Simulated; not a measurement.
Program: an electronic-structure code.

Input file:

```yaml
crystal:
  lattice:
    - [-5.218842, -5.310381, 0.0]
    - [5.218842, -5.310381, 0.0]
    - [0.0, 0.0, 10.216351]
  atoms:
    - { symbol: Zr, position: [0.8085761, 0.34935529, 0.1391999] }
    - { symbol: Zr, position: [0.85095667, 0.80607645, 0.13800763] }
    - { symbol: Zr, position: [0.09942274, 0.55462431, 0.36124156] }
    - { symbol: Zr, position: [0.05766092, 0.09588556, 0.36052367] }
    - { symbol: Zr, position: [0.94929558, 0.90051913, 0.64099257] }
    - { symbol: Zr, position: [0.91610191, 0.46498735, 0.64935286] }
    - { symbol: Zr, position: [0.19875613, 0.65436666, 0.86593313] }
    - { symbol: Zr, position: [0.1537157, 0.19176483, 0.86418718] }
    - { symbol: O, position: [0.75105552, 0.58168307, 0.03224088] }
    - { symbol: O, position: [0.08287639, 0.75017339, 0.03352704] }
    - { symbol: O, position: [0.33003143, 0.57678964, 0.22566082] }
    - { symbol: O, position: [0.07991658, 0.32805409, 0.22659302] }
    - { symbol: O, position: [0.08136296, 0.82734848, 0.27600995] }
    - { symbol: O, position: [0.83035892, 0.5795882, 0.27608067] }
    - { symbol: O, position: [0.33071712, 0.50104298, 0.46893244] }
    - { symbol: O, position: [0.99825709, 0.33156761, 0.47157571] }
    - { symbol: O, position: [0.00648678, 0.67093717, 0.53545045] }
    - { symbol: O, position: [0.67047742, 0.50038691, 0.53546897] }
    - { symbol: O, position: [0.17266226, 0.42635264, 0.72887575] }
    - { symbol: O, position: [0.92417062, 0.17327119, 0.72441886] }
    - { symbol: O, position: [0.9250951, 0.68021697, 0.78063855] }
    - { symbol: O, position: [0.67622984, 0.4241733, 0.77479408] }
    - { symbol: O, position: [0.25341921, 0.41873516, 0.96838173] }
    - { symbol: O, position: [0.9200554, 0.25201456, 0.96755539] }
    - { symbol: Zr, position: [0.30580859, 0.84720384, 0.13915085] }
    - { symbol: Zr, position: [0.3496825, 0.30881254, 0.13838613] }
    - { symbol: Zr, position: [0.59033898, 0.04506959, 0.34974423] }
    - { symbol: Zr, position: [0.55871563, 0.59535129, 0.36332392] }
    - { symbol: Zr, position: [0.43762469, 0.40857347, 0.64030741] }
    - { symbol: Zr, position: [0.40063778, 0.94537118, 0.63604673] }
    - { symbol: Zr, position: [0.69413003, 0.15339452, 0.86484606] }
    - { symbol: Zr, position: [0.65107684, 0.69582256, 0.86329358] }
    - { symbol: O, position: [0.25070098, 0.08111854, 0.03266521] }
    - { symbol: O, position: [0.58259678, 0.25015232, 0.03411605] }
    - { symbol: O, position: [0.82945091, 0.07691896, 0.22216526] }
    - { symbol: O, position: [0.57830958, 0.82475343, 0.22087754] }
    - { symbol: O, position: [0.58197342, 0.32590521, 0.27742833] }
    - { symbol: O, position: [0.3278157, 0.07673341, 0.27267108] }
    - { symbol: O, position: [0.83158163, 0.98293055, 0.46017896] }
    - { symbol: O, position: [0.49647452, 0.82903855, 0.46471366] }
    - { symbol: O, position: [0.48222496, 0.1678125, 0.523992] }
    - { symbol: O, position: [0.16575834, -0.0006763, 0.53226452] }
    - { symbol: O, position: [0.67274226, 0.9261447, 0.72087422] }
    - { symbol: O, position: [0.42247118, 0.67240706, 0.72552831] }
    - { symbol: O, position: [0.42292788, 0.17534315, 0.77264588] }
    - { symbol: O, position: [0.17512757, 0.9227058, 0.77582323] }
    - { symbol: O, position: [0.75129074, 0.9192287, 0.96682094] }
    - { symbol: O, position: [0.4205947, 0.75110978, 0.96865867] }
    - { symbol: Na, position: [0.7497286, 0.21390644, 0.55293003] }
total_charge: 1
basis:
  ecutwfc: 420.0
kpoints:
  mp_grid: { grid: [2, 2, 1] }
hamiltonian:
  xc: pbe
  pseudopotentials: { kind: paw, paw: { folder: soft_1 } }
scf:
  occupations: { method: gaussian, width: 0.02 }
  lower_state_search: "off"
  max_iter: 5
neb:
  images: 3
  f_tol: 0.4
  max_iterations: 8
  order_check: false
  final_atoms:
    - { symbol: Zr, position: [0.80597633, 0.35082125, 0.13772927] }
    - { symbol: Zr, position: [0.84712201, 0.80566715, 0.13887971] }
    - { symbol: Zr, position: [0.09577504, 0.55754173, 0.36025609] }
    - { symbol: Zr, position: [0.04500281, 0.09022173, 0.34949374] }
    - { symbol: Zr, position: [0.94526302, 0.90048437, 0.63579177] }
    - { symbol: Zr, position: [0.90039003, 0.44914632, 0.64074814] }
    - { symbol: Zr, position: [0.19164442, 0.65356633, 0.86392281] }
    - { symbol: Zr, position: [0.15325565, 0.19398631, 0.86460006] }
    - { symbol: O, position: [0.75006163, 0.58273104, 0.03325829] }
    - { symbol: O, position: [0.08101288, 0.75059443, 0.03239666] }
    - { symbol: O, position: [0.32795265, 0.57980631, 0.22631261] }
    - { symbol: O, position: [0.07683163, 0.32933349, 0.22190633] }
    - { symbol: O, position: [0.07662072, 0.8276761, 0.27241522] }
    - { symbol: O, position: [0.82724027, 0.58121716, 0.2757377] }
    - { symbol: O, position: [0.33144499, 0.498072, 0.47125868] }
    - { symbol: O, position: [0.98282853, 0.3314603, 0.45994995] }
    - { symbol: O, position: [-0.00077271, 0.66562767, 0.53202345] }
    - { symbol: O, position: [0.67081863, 0.50631434, 0.53516045] }
    - { symbol: O, position: [0.17313619, 0.42405505, 0.7241596] }
    - { symbol: O, position: [0.92601466, 0.17259742, 0.72063082] }
    - { symbol: O, position: [0.92257718, 0.67500009, 0.77556916] }
    - { symbol: O, position: [0.6800892, 0.42495806, 0.78035316] }
    - { symbol: O, position: [0.25188265, 0.41993675, 0.9672948] }
    - { symbol: O, position: [0.91911027, 0.25113915, 0.9665622] }
    - { symbol: Zr, position: [0.30871464, 0.84957104, 0.13812054] }
    - { symbol: Zr, position: [0.34926345, 0.3084611, 0.13893217] }
    - { symbol: Zr, position: [0.59526371, 0.058576, 0.36304074] }
    - { symbol: Zr, position: [0.55451624, 0.59928009, 0.36096564] }
    - { symbol: Zr, position: [0.46485171, 0.41594001, 0.64905284] }
    - { symbol: Zr, position: [0.40846018, 0.93745086, 0.64004483] }
    - { symbol: Zr, position: [0.69568315, 0.15093257, 0.86303871] }
    - { symbol: Zr, position: [0.65423964, 0.69861678, 0.86568187] }
    - { symbol: O, position: [0.25006001, 0.08247852, 0.03385053] }
    - { symbol: O, position: [0.58155913, 0.2509322, 0.03196666] }
    - { symbol: O, position: [0.82468582, 0.07817962, 0.22061403] }
    - { symbol: O, position: [0.57669115, 0.82990917, 0.22537568] }
    - { symbol: O, position: [0.57948768, 0.33020983, 0.2757966] }
    - { symbol: O, position: [0.325786, 0.0818279, 0.27716956] }
    - { symbol: O, position: [0.82893552, 0.99638455, 0.46447552] }
    - { symbol: O, position: [0.50095535, 0.83055842, 0.46865008] }
    - { symbol: O, position: [0.50026059, 0.17031545, 0.53517402] }
    - { symbol: O, position: [0.16772913, -0.01791208, 0.5237424] }
    - { symbol: O, position: [0.67225959, 0.92230696, 0.72526524] }
    - { symbol: O, position: [0.42621038, 0.67250397, 0.72858581] }
    - { symbol: O, position: [0.42402265, 0.1760716, 0.7745082] }
    - { symbol: O, position: [0.17521002, 0.92278078, 0.77239239] }
    - { symbol: O, position: [0.75098694, 0.92045297, 0.96839917] }
    - { symbol: O, position: [0.41861917, 0.75326795, 0.96811177] }
    - { symbol: Na, position: [1.21375184, 0.24956719, 0.55272114] }
```

Command:

```bash
$ dft run input.yaml --threads 4 --pin off --max-ram 10240MiB --backend cpu --events-out ev --progress --plain --runs-dir out
```

**Question.** Does this input run?

**Answer.** No converged result was reached.

```
[...]
Error: did not converge after 5 iterations: dr2 = 1.73e-2 (threshold 1.00e-7), under the density mixer `msr1`, which `scf.mixing.algorithm: auto` chose by the deck's other keys (type `scf.mixing.algorithm: msr1` to keep it); raise `scf.max_iter`, which need not help a stalled SCF, or adjust the mixing (`scf.mixing`) or, under a smearing, its width (`scf.occupations.width`, in either direction: another width is another result); this run sums exchange and correlation on more points than the dense …
```

Cost: the PBE path search behind this (49 atoms in its input) lasted 8.6 s of wall time on 4 threads of AMD EPYC 7R43 (Zen 3), with a peak memory of 2.5 GiB. The host was shared with other jobs. The program was a development build.
